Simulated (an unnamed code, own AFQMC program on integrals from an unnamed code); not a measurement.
# CH₄Ge (singlet): quantum Monte Carlo beside coupled cluster at scale of all distances = 1.496, 6-31G

Aim: compute CH₄Ge (singlet) with auxiliary-field quantum Monte Carlo on the same integrals as coupled cluster, and set the energies side by side.

Computed with the unnamed code, Gaussian basis, and an in-house AFQMC program on its integrals; all values are calculated. Level: 6-31G, frozen cores.

To be run: PBE (unrestricted); r2SCAN (unrestricted); PBE0 (unrestricted); B3LYP (unrestricted); wB97M-V (unrestricted); B2PLYP (unrestricted); CCSD(T) on RHF; CCSDT(Q) on RHF; Phaseless AFQMC, CISD trial on RHF; Phaseless AFQMC, single-determinant trial on RHF; UHF; CCSD(T) on UHF; CCSDT(Q) on UHF; Phaseless AFQMC, CISD trial on UHF; Phaseless AFQMC, single-determinant trial on UHF.

5 further runs of the same task are left out: 5 that didn't finish.

### Step 1. The system

The geometry derives from a PBE0/def2-TZVP stationary point (not a proven minimum). All distances are scaled together. No spin-orbit coupling is included. The filled d shell of Ge may be among the frozen orbitals whatever the setting's name suggests; the logs give the count.

6 atoms, charge 0, spin multiplicity 1.

Atoms are counted from 1 here; the program's logs count them from 0.

No contacts short enough for the rule that draws bonds.

Coordinates:

```csv
atom,x (Å),y (Å),z (Å)
Ge1,0.0000,0.0215,0.4104
C2,0.0000,-0.2224,-2.5160
H3,0.0000,2.1036,1.4109
H4,1.8663,-1.1500,1.0841
H5,-1.8663,-1.1500,1.0841
H6,0.0000,1.3003,-3.1762
```

### Step 2. PBE (unrestricted)

The input, in.yaml:

```yaml
crystal:
  periodic: [false, false, false]
  atoms:
    - {symbol: Ge, position_ang: [0.000000, 0.021451, 0.410416]}
    - {symbol: C, position_ang: [0.000000, -0.222380, -2.515983]}
    - {symbol: H, position_ang: [0.000003, 2.103570, 1.410894]}
    - {symbol: H, position_ang: [1.866317, -1.149972, 1.084130]}
    - {symbol: H, position_ang: [-1.866320, -1.149968, 1.084130]}
    - {symbol: H, position_ang: [0.000002, 1.300341, -3.176226]}
basis:
  gaussian: {orbitals: 6-31G}
magnetization: {spin_polarized: true, initial_magnetization: 0}
hamiltonian: {xc: {name: PBE}}
output: {orbitals: {seedname: orbitals}}
```

Launch:

```sh
dft run in.yaml --threads 1 --pin off --events-out ev --progress --plain --max-ram 1382MiB
```

Log:

```text
Functional definition: PBE
  name "PBE"
  cite "Perdew, Burke & Ernzerhof, Phys. Rev. Lett. 77, 3865 (1996) doi:10.1103/PhysRevLett.77.3865"
  parent pbe
  parameter kappa = 0.804
  parameter beta = 0.06672455060314922
  exchange = pbe_x(kappa = kappa, mu = beta*pi^2/3)
  correlation = pbe_c(beta = beta)
514 factors; integrals over basis functions are off by at most 3.2e-4 eV
mean field evaluation 1: about -57586.6068 eV, gradient 9.3e0 eV
mean field evaluation 2: about -57540.2737 eV, gradient 6.7e1 eV
mean field evaluation 4: about -57587.0302 eV, gradient 4.7e0 eV
mean field evaluation 8: about -57587.2491 eV, gradient 2.8e-1 eV
mean field evaluation 16: about -57587.2501 eV, gradient 4.4e-5 eV
mean field evaluation 32: about -57587.3580 eV, gradient 3.0e-4 eV
mean field evaluation 64: about -57587.2503 eV, gradient 2.5e-3 eV
mean field evaluation 96: about -57586.8866 eV, gradient 1.7e-4 eV
mean field evaluation 128: about -57587.1986 eV, gradient 1.1e0 eV
mean field -57587.35800591 eV, -2116.2963726041 hartree, gradient 1.6e-5 eV, S^2 0.492609; 15 other end points of the search recorded, 0 dependent functions left out
reference -57587.35804303 eV, -2116.2963739680 hartree; 21, 21 occupied and 25, 25 virtual orbitals, 514 factors
Total energy: -57587.35804303 eV, -2116.2963739680 hartree
```

It took 8 s on 1 thread of Intel Xeon Platinum 8488C (Sapphire Rapids), shared host.

From the report: ⟨S²⟩ of the determinant 0.493 (pure singlet: 0.00).

### Step 3. r2SCAN (unrestricted)

in.yaml: that of step 2 with these lines changed.

```diff
@@ -12,3 +12,2 @@
 magnetization: {spin_polarized: true, initial_magnetization: 0}
-hamiltonian: {xc: {name: PBE}}
-output: {orbitals: {seedname: orbitals}}
+hamiltonian: {xc: {name: r2SCAN}}
```

The command is unchanged.

Log, cut to the lines that bear on the results:

```text
Functional definition: r2SCAN
  name "r2SCAN"
  cite "Furness, Kaplan, Ning, Perdew & Sun, J. Phys. Chem. Lett. 11, 8208 (2020) doi:10.1021/acs.jpclett.0c02405"
  cite "Furness, Kaplan, Ning, Perdew & Sun, J. Phys. Chem. Lett. 11, 9248 (2020) doi:10.1021/acs.jpclett.0c03077"
  parent r2scan
[...]
514 factors; integrals over basis functions are off by at most 3.2e-4 eV
[...]
mean field -57595.73931356 eV, -2116.6043799792 hartree, gradient 5.7e-6 eV, S^2 0.696651; 14 other end points of the search recorded, 0 dependent functions left out
reference -57595.73932573 eV, -2116.6043804261 hartree; 21, 21 occupied and 25, 25 virtual orbitals, 514 factors
Total energy: -57595.73932573 eV, -2116.6043804261 hartree
```

It took 24 s on 1 thread of Intel Xeon Platinum 8488C (Sapphire Rapids), shared host.

From the report: ⟨S²⟩ of the determinant 0.697 (pure singlet: 0.00). The determinant is far from a pure spin state, so its energy mixes those of several spin states (harmless only where they are near-degenerate, as at dissociation).

### Step 4. PBE0 (unrestricted)

in.yaml: that of step 3 with these lines changed.

```diff
@@ -12,2 +12,3 @@
 magnetization: {spin_polarized: true, initial_magnetization: 0}
-hamiltonian: {xc: {name: r2SCAN}}
+hamiltonian: {xc: {name: PBE0}}
+output: {orbitals: {seedname: orbitals}}
```

Same command.

Log, cut to the lines that bear on the results:

```text
Functional definition: PBE0
  name "PBE0"
  cite "Adamo & Barone, J. Chem. Phys. 110, 6158 (1999) doi:10.1063/1.478522"
  cite "Perdew, Burke & Ernzerhof, Phys. Rev. Lett. 77, 3865 (1996) doi:10.1103/PhysRevLett.77.3865"
  parent pbe
[...]
514 factors; integrals over basis functions are off by at most 3.2e-4 eV
[...]
mean field -57588.15423893 eV, -2116.3256336277 hartree, gradient 3.4e-6 eV, S^2 0.769648; 12 other end points of the search recorded, 0 dependent functions left out
reference -57588.15426694 eV, -2116.3256346570 hartree; 21, 21 occupied and 25, 25 virtual orbitals, 514 factors
Total energy: -57588.15426694 eV, -2116.3256346570 hartree
```

Wall time 8 s (1 thread of Intel Xeon Platinum 8488C (Sapphire Rapids), shared host).

From the report: ⟨S²⟩ of the determinant 0.770 (pure singlet: 0.00). The determinant is far from a pure spin state, so its energy mixes those of several spin states (harmless only where they are near-degenerate, as at dissociation).

### Step 5. B3LYP (unrestricted)

in.yaml: that of step 4 with these lines changed.

```diff
@@ -12,3 +12,2 @@
 magnetization: {spin_polarized: true, initial_magnetization: 0}
-hamiltonian: {xc: {name: PBE0}}
-output: {orbitals: {seedname: orbitals}}
+hamiltonian: {xc: {name: B3LYP}}
```

The command is unchanged.

Log, cut to the lines that bear on the results:

```text
Functional definition: B3LYP
  name "B3LYP"
  cite "Stephens, Devlin, Chabalowski & Frisch, J. Phys. Chem. 98, 11623 (1994) doi:10.1021/j100096a001"
  cite "Becke, Phys. Rev. A 38, 3098 (1988) doi:10.1103/PhysRevA.38.3098"
  cite "Lee, Yang & Parr, Phys. Rev. B 37, 785 (1988) doi:10.1103/PhysRevB.37.785"
  cite "Vosko, Wilk & Nusair, Can. J. Phys. 58, 1200 (1980) doi:10.1139/p80-159"
[...]
514 factors; integrals over basis functions are off by at most 3.2e-4 eV
[...]
mean field -57598.68799369 eV, -2116.7127419753 hartree, gradient 4.7e-6 eV, S^2 0.689665; 10 other end points of the search recorded, 0 dependent functions left out
reference -57598.68824947 eV, -2116.7127513750 hartree; 21, 21 occupied and 25, 25 virtual orbitals, 514 factors
Total energy: -57598.68824947 eV, -2116.7127513750 hartree
```

It took 7.5 s on 1 thread of Intel Xeon Platinum 8488C (Sapphire Rapids), shared host.

From the report: ⟨S²⟩ of the determinant 0.690 (pure singlet: 0.00). The determinant is far from a pure spin state, so its energy mixes those of several spin states (harmless only where they are near-degenerate, as at dissociation).

### Step 6. wB97M-V (unrestricted)

in.yaml: that of step 5 with these lines changed.

```diff
@@ -12,2 +12,3 @@
 magnetization: {spin_polarized: true, initial_magnetization: 0}
-hamiltonian: {xc: {name: B3LYP}}
+hamiltonian: {xc: {name: wB97M-V}}
+output: {orbitals: {seedname: orbitals}}
```

Launched as before.

Log, cut to the lines that bear on the results:

```text
Functional definition: wB97M-V
  name "wB97M-V"
  cite "Mardirossian & Head-Gordon, J. Chem. Phys. 144, 214110 (2016) doi:10.1063/1.4952647"
  cite "Becke, J. Chem. Phys. 107, 8554 (1997) doi:10.1063/1.475007"
  cite "Vydrov & Van Voorhis, J. Chem. Phys. 133, 244103 (2010) doi:10.1063/1.3521275"
  # Of w^i u^j: cxij and so on, Table III.
[...]
  gx(w, u) = 1 - cx + cx01*u + cx10*w
  gss(w, u) = css00 + css04*u^4 + css10*w + css20*w^2 + css43*w^4*u^3
  gos(w, u) = cos00 + cos10*w + (cos20 + cos21*u)*w^2 + (cos60 + cos61*u)*w^6
[...]
      + integral(e_c_pw_mod_opposite_spin*gos(b97_w_opposite, b97_u_opposite)) + vv10(b, c)
514 factors; integrals over basis functions are off by at most 3.2e-4 eV
155 factors; integrals over basis functions are off by at most 1.3e-5 eV
[...]
mean field -57592.37299292 eV, -2116.4806699772 hartree, gradient 6.3e-6 eV, S^2 0.845950; 9 other end points of the search recorded, 0 dependent functions left out
reference -57592.37303701 eV, -2116.4806715977 hartree; 21, 21 occupied and 25, 25 virtual orbitals, 514 factors
Total energy: -57592.37303701 eV, -2116.4806715977 hartree
```

Run time: 30 s. Hardware: 1 thread of Intel Xeon Platinum 8488C (Sapphire Rapids), shared host; peak memory 0.25 GiB.

From the report: ⟨S²⟩ of the determinant 0.846 (pure singlet: 0.00). The determinant is far from a pure spin state, so its energy mixes those of several spin states (harmless only where they are near-degenerate, as at dissociation).

### Step 7. B2PLYP (unrestricted)

in.yaml: that of step 6 with these lines changed.

```diff
@@ -12,3 +12,3 @@
 magnetization: {spin_polarized: true, initial_magnetization: 0}
-hamiltonian: {xc: {name: wB97M-V}}
-output: {orbitals: {seedname: orbitals}}
+hamiltonian: {xc: {name: B2PLYP}}
+correlation: {electrons: outside_noble_gas}
```

Launched as before.

Log, cut to the lines that bear on the results:

```text
Functional definition: B2PLYP
  name "B2PLYP"
  cite "Grimme, J. Chem. Phys. 124, 034108 (2006) doi:10.1063/1.2148954"
  cite "Becke, Phys. Rev. A 38, 3098 (1988) doi:10.1103/PhysRevA.38.3098"
  cite "Lee, Yang & Parr, Phys. Rev. B 37, 785 (1988) doi:10.1103/PhysRevB.37.785"
[...]
514 factors; integrals over basis functions are off by at most 3.2e-4 eV
[...]
mean field -57582.14268419 eV, -2116.1047130660 hartree, gradient 3.3e-6 eV, S^2 1.220760; 14 other end points of the search recorded, 0 dependent functions left out
15 core orbitals not correlated: weight in the atoms' cores, before any rotation towards them, 1.000 or more for the frozen orbitals, at most 0.000 for the correlated occupied ones
reference -57582.14284891 eV, -2116.1047191191 hartree; 6, 6 occupied and 25, 25 virtual orbitals, 514 factors
second order -4.48138559 eV of doubles, -0.00000000 eV of singles
Total energy: -57583.35282302 eV, -2116.1491848474 hartree
```

Wall time 12 s (1 thread of Intel Xeon Platinum 8488C (Sapphire Rapids), shared host).

From the report: ⟨S²⟩ of the determinant 1.221 (pure singlet: 0.00). The determinant is far from a pure spin state, so its energy mixes those of several spin states (harmless only where they are near-degenerate, as at dissociation).

### Step 8. CCSD(T) on RHF

in.yaml: that of step 7 with these lines changed.

```diff
@@ -11,4 +11,3 @@
   gaussian: {orbitals: 6-31G}
-magnetization: {spin_polarized: true, initial_magnetization: 0}
-hamiltonian: {xc: {name: B2PLYP}}
-correlation: {electrons: outside_noble_gas}
+magnetization: {spin_polarized: false}
+correlation: {method: ccsd_t, electrons: outside_noble_gas, hamiltonian_folder: ham}
```

The command is unchanged.

Log, cut to the lines that bear on the results:

```text
Functional definition: HF
  name "HF"
  cite "Fock, Z. Phys. 61, 126 (1930) doi:10.1007/BF01340294"
  parent pbe
[...]
514 factors; integrals over basis functions are off by at most 3.2e-4 eV
[...]
mean field -57542.39148820 eV, -2114.6438835575 hartree, gradient 1.7e-6 eV, S^2 0.000000; 3 other end points of the search recorded, 0 dependent functions left out; unrestricted orbitals would lower it
determinant -57542.39148820 eV, -2114.6438835575 hartree, with singles and doubles -57549.64883174 eV, -2114.9105860133 hartree
determinant -57538.92265432 eV, -2114.5164062637 hartree, with singles and doubles -57545.92218795 eV, -2114.7736343802 hartree
[...]
unrestricted determinant -57544.92449156 eV, -2114.7369697140 hartree, S^2 2.1311
15 core orbitals not correlated: weight in the atoms' cores, before any rotation towards them, 1.000 or more for the frozen orbitals, at most 0.000 for the correlated occupied ones
reference -57542.39148820 eV, -2114.6438835575 hartree; 6, 6 occupied and 25, 25 virtual orbitals, 514 factors
second order -5.17044550 eV of doubles, -0.00000000 eV of singles
cycle   1  -7.25805731 eV  change   -7.1e-4 eV  update   4.6e-3
[...]
cycle  10  -7.26461706 eV  change    3.1e-6 eV  update   8.1e-6
perturbative correction -0.45129910 eV, -0.0165849362 hartree
Total energy: -57550.10740436 eV, -2114.9274382465 hartree
```

Run time: 6.5 s. Hardware: 1 thread of Intel Xeon Platinum 8488C (Sapphire Rapids), shared host.

From the report: correlation -7.7159 eV; T1 0.028; largest double amplitude 0.28.

This run also writes the integrals to the folder ham.

### Step 9. CCSDT(Q) on RHF

in.yaml: that of step 8 with these lines changed.

```diff
@@ -12,2 +12,2 @@
 magnetization: {spin_polarized: false}
-correlation: {method: ccsd_t, electrons: outside_noble_gas, hamiltonian_folder: ham}
+correlation: {method: ccsdt_q, electrons: outside_noble_gas}
```

Same command.

Log, cut to the lines that bear on the results:

```text
Functional definition: HF
  name "HF"
  cite "Fock, Z. Phys. 61, 126 (1930) doi:10.1007/BF01340294"
  parent pbe
[...]
849 factors; integrals over basis functions are off by at most 7.8e-8 eV
[...]
mean field -57542.39133830 eV, -2114.6438780490 hartree, gradient 7.4e-6 eV, S^2 0.000000; 3 other end points of the search recorded, 0 dependent functions left out; unrestricted orbitals would lower it
[...]
determinant -57542.39133830 eV, -2114.6438780490 hartree, with singles and doubles -57549.64873111 eV, -2114.9105823152 hartree
determinant -57538.92260902 eV, -2114.5164045988 hartree, with singles and doubles -57545.92220303 eV, -2114.7736349342 hartree
[...]
unrestricted determinant -57544.92468089 eV, -2114.7369766719 hartree, S^2 2.1312
15 core orbitals not correlated: weight in the atoms' cores, before any rotation towards them, 1.000 or more for the frozen orbitals, at most 0.000 for the correlated occupied ones
reference -57542.39133830 eV, -2114.6438780490 hartree; 6, 6 occupied and 25, 25 virtual orbitals, 849 factors
second order -5.17062569 eV of doubles, -0.00000000 eV of singles
cycle   1  -6.17607578 eV  change    -1.0e0 eV  update   1.7e-1
[...]
cycle  31  -7.81681814 eV  change    5.4e-7 eV  update   3.4e-7
perturbative correction -0.05089723 eV, -0.0018704386 hartree
Total energy: -57550.25905367 eV, -2114.9330112556 hartree
```

It took 11 s on 1 thread of Intel Xeon Platinum 8488C (Sapphire Rapids), shared host.

From the report: correlation -7.8677 eV; T1 0.032; largest double amplitude 0.34.

### Step 10. Phaseless AFQMC, CISD trial on RHF

It reads the integrals that the CCSD(T) run on this determinant wrote.

Launch:

```sh
afqmc ham --method phaseless --trial cisd --walkers 60 --populations 1 --least-time 40 --time-step 0.005 --steps-per-block 50 --equilibration-blocks 40 --max-blocks 300 --target-error 0.00084 --factor-cut 1e-05 --seed 6140 --release-times 0.24,0.51,0.99,1.62,2.4 --release-step 0.03 --release-every 4 --taylor-order 6
```

Log:

```text
orbitals 31  electrons 6 6  factors 221 of 514
reference energy -2114.64388356 Eh
CCSD correlation -0.26697009 Eh in 17 cycles, weight of the determinant in the CISD state 0.6841
energy of the start -2114.910854 Eh
 block  time / (1/Eh)  mean weight  energy / Eh
     1     0.250  0.9993  -2114.903475
     2     0.500  0.9999  -2114.901947
     3     0.750  0.9997  -2114.901643
     4     1.000  1.0011  -2114.903830
     5     1.250  0.9987  -2114.903506
     6     1.500  1.0000  -2114.903911
     7     1.750  0.9991  -2114.904781
     8     2.000  1.0013  -2114.909253
     9     2.250  0.9982  -2114.909604
    10     2.500  0.9998  -2114.906254
    17     4.250  0.9988  -2114.906206
    25     6.250  1.0016  -2114.938854
    33     8.250  0.9990  -2114.927213
    41    10.250  1.0008  -2114.935823
    49    12.250  1.0000  -2114.907146
    57    14.250  1.0005  -2114.929662
    65    16.250  0.9991  -2114.922956
    73    18.250  1.0002  -2114.905643
    81    20.250  0.9994  -2114.925903
    89    22.250  1.0006  -2114.917819
    97    24.250  0.9996  -2114.911612
   105    26.250  0.9996  -2114.923362
   113    28.250  0.9999  -2114.938791
   121    30.250  1.0002  -2114.905758
   129    32.250  1.0010  -2114.932102
   137    34.250  0.9992  -2114.906798
   145    36.250  0.9987  -2114.916991
   153    38.250  0.9998  -2114.919050
   161    40.250  0.9983  -2114.917922
   169    42.250  0.9993  -2114.929636
   177    44.250  0.9991  -2114.917522
   185    46.250  1.0010  -2114.907576
   193    48.250  0.9991  -2114.931034
   201    50.250  1.0008  -2114.916497
   209    52.250  0.9998  -2114.935420
   217    54.250  1.0026  -2114.931073
   225    56.250  0.9998  -2114.929495
   233    58.250  0.9987  -2114.931337
   241    60.250  1.0003  -2114.910532
   249    62.250  1.0010  -2114.947989
   257    64.250  0.9990  -2114.932122
   265    66.250  0.9990  -2114.912962
   273    68.250  0.9996  -2114.918195
   281    70.250  1.0017  -2114.923062
   289    72.250  0.9999  -2114.938241
   297    74.250  1.0017  -2114.918375
   305    76.250  0.9986  -2114.917294
   313    78.250  1.0007  -2114.917202
   321    80.250  0.9995  -2114.906724
   329    82.250  0.9998  -2114.909675
   337    84.250  1.0001  -2114.909076
blocks merged  error / Eh  count
     1  0.000652  300
     2  0.000825  150
     4  0.001020  75
     8  0.001199  37
    16  0.001365  18
    32  0.001502  9
released: time / (1/Eh)  energy / Eh  error  mean overlap
  0.24  -2114.923559  0.001758  0.9953
  0.51  -2114.924116  0.001771  0.9933
  0.99  -2114.927174  0.001596  1.0067
  1.62  -2114.928731  0.001609  1.0001
  2.40  -2114.929660  0.002024  1.0160
energy -2114.921319 +/- 0.001365 Eh
```

Hardware: 1 thread of Intel Xeon Platinum 8488C (Sapphire Rapids), shared host.

Energy -57549.9409 ± 0.0371 eV. Caveats: constraint bias not in the error; error above the target.

### Step 11. Phaseless AFQMC, single-determinant trial on RHF

It reads the integrals that the CCSD(T) run on this determinant wrote.

Launch:

```sh
afqmc ham --method phaseless --trial hf --walkers 120 --populations 1 --least-time 40 --time-step 0.005 --steps-per-block 20 --equilibration-blocks 160 --max-blocks 600 --target-error 0.00252 --factor-cut 1e-05 --seed 7287 --taylor-order 6
```

Log:

```text
orbitals 31  electrons 6 6  factors 221 of 514
reference energy -2114.64388356 Eh
CCSD correlation -0.26697009 Eh in 17 cycles, weight of the determinant in the CISD state 0.6841
energy of the start -2114.643884 Eh
 block  time / (1/Eh)  mean weight  energy / Eh
     1     0.100  1.0009  -2114.666659
     2     0.200  1.0015  -2114.686866
     3     0.300  1.0014  -2114.707211
     4     0.400  1.0011  -2114.727784
     5     0.500  1.0018  -2114.744300
     6     0.600  1.0008  -2114.756518
     7     0.700  1.0029  -2114.781266
     8     0.800  1.0017  -2114.786216
     9     0.900  1.0011  -2114.790062
    10     1.000  1.0004  -2114.799864
    20     2.000  0.9999  -2114.861532
    39     3.900  0.9980  -2114.888829
    58     5.800  1.0015  -2114.916857
    77     7.700  1.0011  -2114.885502
    96     9.600  1.0000  -2114.874499
   115    11.500  1.0003  -2114.876305
   134    13.400  0.9998  -2114.889694
   153    15.300  1.0012  -2114.904125
   172    17.200  0.9983  -2114.888184
   191    19.100  0.9978  -2114.870130
   210    21.000  0.9997  -2114.860824
   229    22.900  1.0005  -2114.875384
   248    24.800  0.9993  -2114.958906
   267    26.700  1.0003  -2114.954463
   286    28.600  1.0006  -2114.892469
   305    30.500  0.9992  -2114.888125
   324    32.400  0.9990  -2114.907811
   343    34.300  0.9994  -2114.963647
   362    36.200  1.0002  -2114.925497
   381    38.100  1.0004  -2114.937691
   400    40.000  1.0011  -2115.017315
   419    41.900  0.9989  -2114.900373
   438    43.800  1.0027  -2115.088208
   457    45.700  0.9996  -2114.928488
   476    47.600  1.0004  -2114.909320
   495    49.500  0.9997  -2114.906080
   514    51.400  0.9994  -2114.900779
   533    53.300  0.9998  -2114.953269
   552    55.200  1.0008  -2114.875142
   571    57.100  0.9984  -2114.878217
   590    59.000  0.9993  -2114.893807
   609    60.900  1.0002  -2114.870831
   628    62.800  0.9993  -2114.884969
   647    64.700  0.9993  -2114.882670
   666    66.600  1.0011  -2114.944391
   685    68.500  0.9995  -2114.907160
   704    70.400  1.0000  -2114.906961
   723    72.300  0.9999  -2114.885669
   742    74.200  1.0005  -2114.879899
blocks merged  error / Eh  count
     1  0.001292  600
     2  0.001660  300
     4  0.002090  150
     8  0.002552  75
    16  0.003038  37
    32  0.003678  18
    64  0.003849  9
energy -2114.910982 +/- 0.003678 Eh
```

Energy -57549.6596 ± 0.1001 eV. Caveats: constraint bias not in the error.

### Step 12. UHF

in.yaml: that of step 9 with these lines changed.

```diff
@@ -11,3 +11,4 @@
   gaussian: {orbitals: 6-31G}
-magnetization: {spin_polarized: false}
-correlation: {method: ccsdt_q, electrons: outside_noble_gas}
+magnetization: {spin_polarized: true, initial_magnetization: 0}
+hamiltonian: {xc: hf}
+output: {orbitals: {seedname: orbitals}}
```

Launch:

```sh
dft run in.yaml --threads 1 --pin off --events-out ev --progress --plain --max-ram 1382MiB
```

Log, cut to the lines that bear on the results:

```text
Functional definition: HF
  name "HF"
  cite "Fock, Z. Phys. 61, 126 (1930) doi:10.1007/BF01340294"
  parent pbe
[...]
514 factors; integrals over basis functions are off by at most 3.2e-4 eV
[...]
mean field -57544.92449156 eV, -2114.7369697140 hartree, gradient 2.6e-6 eV, S^2 2.131094; 15 other end points of the search recorded, 0 dependent functions left out
reference -57544.92449156 eV, -2114.7369697140 hartree; 21, 21 occupied and 25, 25 virtual orbitals, 514 factors
Total energy: -57544.92449156 eV, -2114.7369697140 hartree
```

Run time: 6 s. Hardware: 1 thread of Intel Xeon Platinum 8488C (Sapphire Rapids), shared host.

From the report: ⟨S²⟩ of the determinant 2.131 (pure singlet: 0.00). The determinant is far from a pure spin state, so its energy mixes those of several spin states (harmless only where they are near-degenerate, as at dissociation).

[end of part 1 of 2]
